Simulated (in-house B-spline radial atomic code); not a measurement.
# Fm²⁸⁺: ionisation energy by several methods

Aim: the ionisation energy of Fm²⁸⁺ by several methods, each as the difference of two self-consistent energies (Fm²⁸⁺ and the next ion, [Xe] 4f14 5d3).

The numbers are computed with in-house B-spline radial atomic code version 1 (scalar-relativistic (X2C), several functionals, spin-polarised; spherical all-electron atom at the radial basis limit), except any that are marked as measured or tabulated.

## 1. Starting point

* element: fermium (Z = 100)
* charge: +28
* electrons: 72
* configuration: [Xe] 4f14 5d4
* nucleus: Fermi, rms radius 5.885 fm

The outer shells:

[Xe] 4f14 5d4
```
[Xe] core
4f [↑↓][↑↓][↑↓][↑↓][↑↓][↑↓][↑↓]
5d [↑ ][↑ ][↑ ][↑ ][  ]
```

Where spins are not typed, each open shell is filled with up spins first.

## 2. LDA (VWN5)

The run's settings:

```ini
Z = 100
electrons = 72.0
configuration = [Xe] 4f14 5d4
hamiltonian = x2c
method = lda,vwn
spin_polarised = True
nucleus = fermi
rms_radius = 5.885171946257791
mass_number = 257
atomic_mass = 257.095105419
speed_of_light = 137.035999084
```

Main fields of the result record, rounded:

```text
{
  "status": "converged",
  "scf [iteration, energy, orbital gradient]": [
    [1, -34224.2044306, 6.23],
    [2, -34364.1652567, 3.17],
    [3, -34403.7210455, 0.877],
    [4, -34406.8670906, 0.221],
    [5, -34407.0365655, 0.109],
    [6, -34407.0939751, 0.00669],
    [7, -34407.0940842, 3.57e-05],
    [8, -34407.0940842, 3.4e-06],
    [9, -34407.0940842, 1.31e-07]
  ],
  "energy [hartree]": {"total": -34407.0940842, "kinetic": 44418.0134569, "nuclear": -88899.8544189, "coulomb": 10593.9268194, "xc": -519.17994148},
  "orbitals [hartree, bohr; first row names the columns]": [
    ["name", "occ", "eps", "<r>", "<r^2>", "<1/r>", "r_max"],
    ["1s up", 1.0, -5236.4539, 0.011017, 0.00017871, 170.74, 0.005806],
    ["1s down", 1.0, -5236.4521, 0.011017, 0.00017871, 170.74, 0.005806],
    ["2s up", 1.0, -1034.4715, 0.049228, 0.0029501, 41.483, 0.042039],
    ["2s down", 1.0, -1034.4192, 0.049227, 0.0029501, 41.484, 0.042038],
    ["2p up", 3.0, -846.76244, 0.047122, 0.0027453, 27.808, 0.036057],
    ["2p down", 3.0, -846.71568, 0.047121, 0.0027452, 27.809, 0.036056],
    ["3s up", 1.0, -288.97617, 0.12937, 0.019331, 14.388, 0.12058],
    ["3s down", 1.0, -288.94693, 0.12937, 0.01933, 14.388, 0.12058],
    ["3p up", 3.0, -237.59915, 0.13482, 0.021223, 10.835, 0.12451],
    ["3p down", 3.0, -237.56869, 0.13481, 0.021221, 10.835, 0.12451],
    ["3d up", 5.0, -194.83378, 0.12439, 0.018081, 9.6257, 0.10261],
    ["3d down", 5.0, -194.7916, 0.12439, 0.018082, 9.6254, 0.10262],
    ["4s up", 1.0, -97.109871, 0.27819, 0.08755, 6.0497, 0.26703],
    ["4s down", 1.0, -97.059677, 0.27818, 0.087534, 6.0491, 0.26705],
    ["4p up", 3.0, -80.156373, 0.30112, 0.10311, 4.8277, 0.28745],
    ["4p down", 3.0, -80.105597, 0.30104, 0.10304, 4.8283, 0.28747],
    ["4d up", 5.0, -64.008195, 0.31192, 0.11183, 4.2676, 0.29087],
    ["4d down", 5.0, -63.94912, 0.31174, 0.11167, 4.2693, 0.2909],
    ["5s up", 1.0, -42.028957, 0.54418, 0.33032, 2.8277, 0.53334],
    ["5s down", 1.0, -41.821533, 0.54313, 0.32918, 2.8374, 0.53233],
    ["5p up", 3.0, -36.050227, 0.59709, 0.39854, 2.3613, 0.5857],
    ["5p down", 3.0, -35.818263, 0.59632, 0.39768, 2.3666, 0.58463],
    ["4f up", 7.0, -48.349114, 0.29955, 0.10373, 3.9222, 0.24703],
    ["4f down", 7.0, -48.289894, 0.29921, 0.10345, 3.9251, 0.24701],
    ["5d up", 4.0, -29.884735, 0.65059, 0.47577, 2.0783, 0.63549]
  ],
  "sum_r [bohr^k]": {"-1": 948.1862, "1": 19.6571, "2": 8.682128},
  "radius_at_0.001 [bohr]": 1.49,
  "radius_enclosing [bohr]": {"0.5": 0.2288, "0.9": 0.5814, "0.99": 0.9108},
  "slater [hartree]": {
    "F0(5p up,5p up)": 1.5,
    "F2(5p up,5p up)": 0.80554,
    "F0(5p up,5p down)": 1.5009,
    "F2(5p up,5p down)": 0.80561,
    "F0(5p up,5d up)": 1.4327,
    "F2(5p up,5d up)": 0.75595,
    "G1(5p up,5d up)": 0.95116,
    "G3(5p up,5d up)": 0.60692,
    "F0(5p down,5p down)": 1.5019,
    "F2(5p down,5p down)": 0.80569,
    "F0(5p down,5d up)": 1.4335,
    "F2(5p down,5d up)": 0.75572,
    "F0(5d up,5d up)": 1.3766,
    "F2(5d up,5d up)": 0.72917,
    "F4(5d up,5d up)": 0.50521
  },
  "ionisation_energy [hartree]": 30.5180131
}
```

Wall time 0.65 s (1 thread, shared host).

The run also solves the next ion with the same method; the record keeps the difference, ionisation_energy. radius_at_0.001 is where the density falls to 0.001 electrons per bohr³.

Radial density 4πr²n(r) and radial functions P(r) = rR(r):

```csv
r (bohr),4πr²n,5p down,5d up
0.00120,70.08,0.0178,0.0001
0.00178,96.88,0.0302,0.0003
0.00265,126.8,0.0519,0.0008
0.00394,152.6,0.0888,0.0021
0.00586,163.4,0.1493,0.0056
0.00873,151.6,0.2426,0.0151
0.0130,130.9,0.3674,0.0391
0.0193,139.8,0.4891,0.0955
0.0288,187.4,0.5092,0.2150
0.0428,195.0,0.2670,0.4145
0.0637,157.3,-0.2804,0.6259
0.0947,190.6,-0.6923,0.5803
0.141,158.2,-0.1891,-0.0329
0.210,130.1,0.8593,-0.8277
0.312,123.4,0.4820,-0.5397
0.464,49.98,-1.1959,0.9036
0.691,25.33,-1.4108,1.4550
1.03,2.546,-0.4072,0.5933
1.53,0.01803,-0.0256,0.0590
2.28,2.900e-06,-0.0002,0.0008
```

On the record's full grid the radial density has clear maxima near r = 0.0059, 0.035, 0.12, 0.26 bohr.

## 3. exchange-only LDA

The settings differ from step 2 so:

```diff
@@ -4,3 +4,3 @@
 hamiltonian = x2c
-method = lda,vwn
+method = lda,
 spin_polarised = True
```

From the record:

```text
{
  "status": "converged",
  "iterations": 9,
  "energy [hartree]": {"total": -34398.3415736, "kinetic": 44415.6848408, "nuclear": -88896.3549987, "coulomb": 10592.7171506, "xc": -510.388566281},
  "orbitals [hartree, bohr; first row names the columns]": [
    ["name", "occ", "eps", "<r>"],
    ["1s up", 1.0, -5236.2908, 0.011017],
    ["1s down", 1.0, -5236.2892, 0.011017],
    ["2s up", 1.0, -1034.3349, 0.049228],
    ["2s down", 1.0, -1034.2818, 0.049227],
    ["2p up", 3.0, -846.62613, 0.047122],
    ["2p down", 3.0, -846.57876, 0.047121],
    ["3s up", 1.0, -288.85412, 0.12937],
    ["3s down", 1.0, -288.82427, 0.12937],
    ["3p up", 3.0, -237.47786, 0.13482],
    ["3p down", 3.0, -237.44671, 0.13481],
    ["3d up", 5.0, -194.71221, 0.1244],
    ["3d down", 5.0, -194.66919, 0.1244],
    ["4s up", 1.0, -96.998433, 0.27821],
    ["4s down", 1.0, -96.946126, 0.27819],
    ["4p up", 3.0, -80.046457, 0.30115],
    ["4p down", 3.0, -79.993126, 0.30106],
    ["4d up", 5.0, -63.899478, 0.31197],
    ["4d down", 5.0, -63.837174, 0.31176],
    ["5s up", 1.0, -41.941334, 0.54439],
    ["5s down", 1.0, -41.712149, 0.54313],
    ["5p up", 3.0, -35.96737, 0.5974],
    ["5p down", 3.0, -35.708645, 0.59636],
    ["4f up", 7.0, -48.240515, 0.29962],
    ["4f down", 7.0, -48.177934, 0.29924],
    ["5d up", 4.0, -29.806551, 0.65107]
  ],
  "sum_r [bohr^k]": {"-1": 948.1507, "1": 19.66153, "2": 8.687552},
  "ionisation_energy [hartree]": 30.4387827
}
```

Run time: 0.63 s. Hardware: 1 thread, shared host.

## 4. BP86, a GGA

The settings differ from step 3 so:

```diff
@@ -4,3 +4,3 @@
 hamiltonian = x2c
-method = lda,
+method = b88,p86
 spin_polarised = True
```

From the record:

```text
{
  "status": "converged",
  "iterations": 9,
  "energy [hartree]": {"total": -34430.5149838, "kinetic": 44478.568076, "nuclear": -88962.5324867, "coulomb": 10596.2925553, "xc": -542.843128444},
  "orbitals [hartree, bohr; first row names the columns]": [
    ["name", "occ", "eps", "<r>"],
    ["1s up", 1.0, -5241.7364, 0.011006],
    ["1s down", 1.0, -5241.7359, 0.011006],
    ["2s up", 1.0, -1035.4233, 0.049187],
    ["2s down", 1.0, -1035.3701, 0.049186],
    ["2p up", 3.0, -847.00901, 0.047108],
    ["2p down", 3.0, -846.96243, 0.047106],
    ["3s up", 1.0, -289.23455, 0.12926],
    ["3s down", 1.0, -289.2116, 0.12926],
    ["3p up", 3.0, -237.66255, 0.13476],
    ["3p down", 3.0, -237.63781, 0.13475],
    ["3d up", 5.0, -194.83384, 0.12437],
    ["3d down", 5.0, -194.79349, 0.12437],
    ["4s up", 1.0, -97.215969, 0.27798],
    ["4s down", 1.0, -97.168354, 0.278],
    ["4p up", 3.0, -80.204244, 0.30092],
    ["4p down", 3.0, -80.159698, 0.30087],
    ["4d up", 5.0, -64.019145, 0.31178],
    ["4d down", 5.0, -63.965976, 0.31163],
    ["5s up", 1.0, -42.038832, 0.54436],
    ["5s down", 1.0, -41.816769, 0.54306],
    ["5p up", 3.0, -36.060402, 0.59709],
    ["5p down", 3.0, -35.806726, 0.5962],
    ["4f up", 7.0, -48.33705, 0.29953],
    ["4f down", 7.0, -48.282513, 0.29921],
    ["5d up", 4.0, -29.88669, 0.65028]
  ],
  "sum_r [bohr^k]": {"-1": 948.9849, "1": 19.65176, "2": 8.675698},
  "ionisation_energy [hartree]": 30.5180053
}
```

It took 0.66 s on 1 thread, shared host.

## 5. The ladder

| method | rung | total energy (hartree) | ΔSCF (eV) | −ε highest (eV) | ΔSCF less tabulated (eV) |
| --- | --- | --- | --- | --- | --- |
| LDA (VWN5) | LDA | -34407.0941 | 830.44 | 813.21 (5d up) | -6.56 |
| exchange-only LDA | LDA | -34398.3416 | 828.28 | 811.08 (5d up) | -8.72 |
| BP86 | GGA | -34430.5150 | 830.44 | 813.26 (5d up) | -6.56 |

**Reading.** Tables give 837 ± 4 eV (tabulated theoretical; NIST Atomic Spectra Database) for the ionisation energy. All methods miss on the same side by much the same amount, which points to something that they share. Relativistic terms that these runs lack can be as large as the gaps between close methods, so the nearest may be so by luck. Spin-orbit coupling is left out. Open shells are averaged (over orientations, and over spins where the run is restricted), while tables refer to the lowest levels.

Members of this set that are not shown: 4 used exact exchange with fractional occupations of an open shell, which is unsound here.

What each method cost (CPU seconds, one thread, shared host; runs marked * also made radial tables):

| method | CPU time | miss (eV) |
| --- | --- | --- |
| exchange-only LDA* | 0.59 s | -8.72 |
| LDA (VWN5)* | 0.6 s | -6.56 |
| BP86* | 0.66 s | -6.56 |
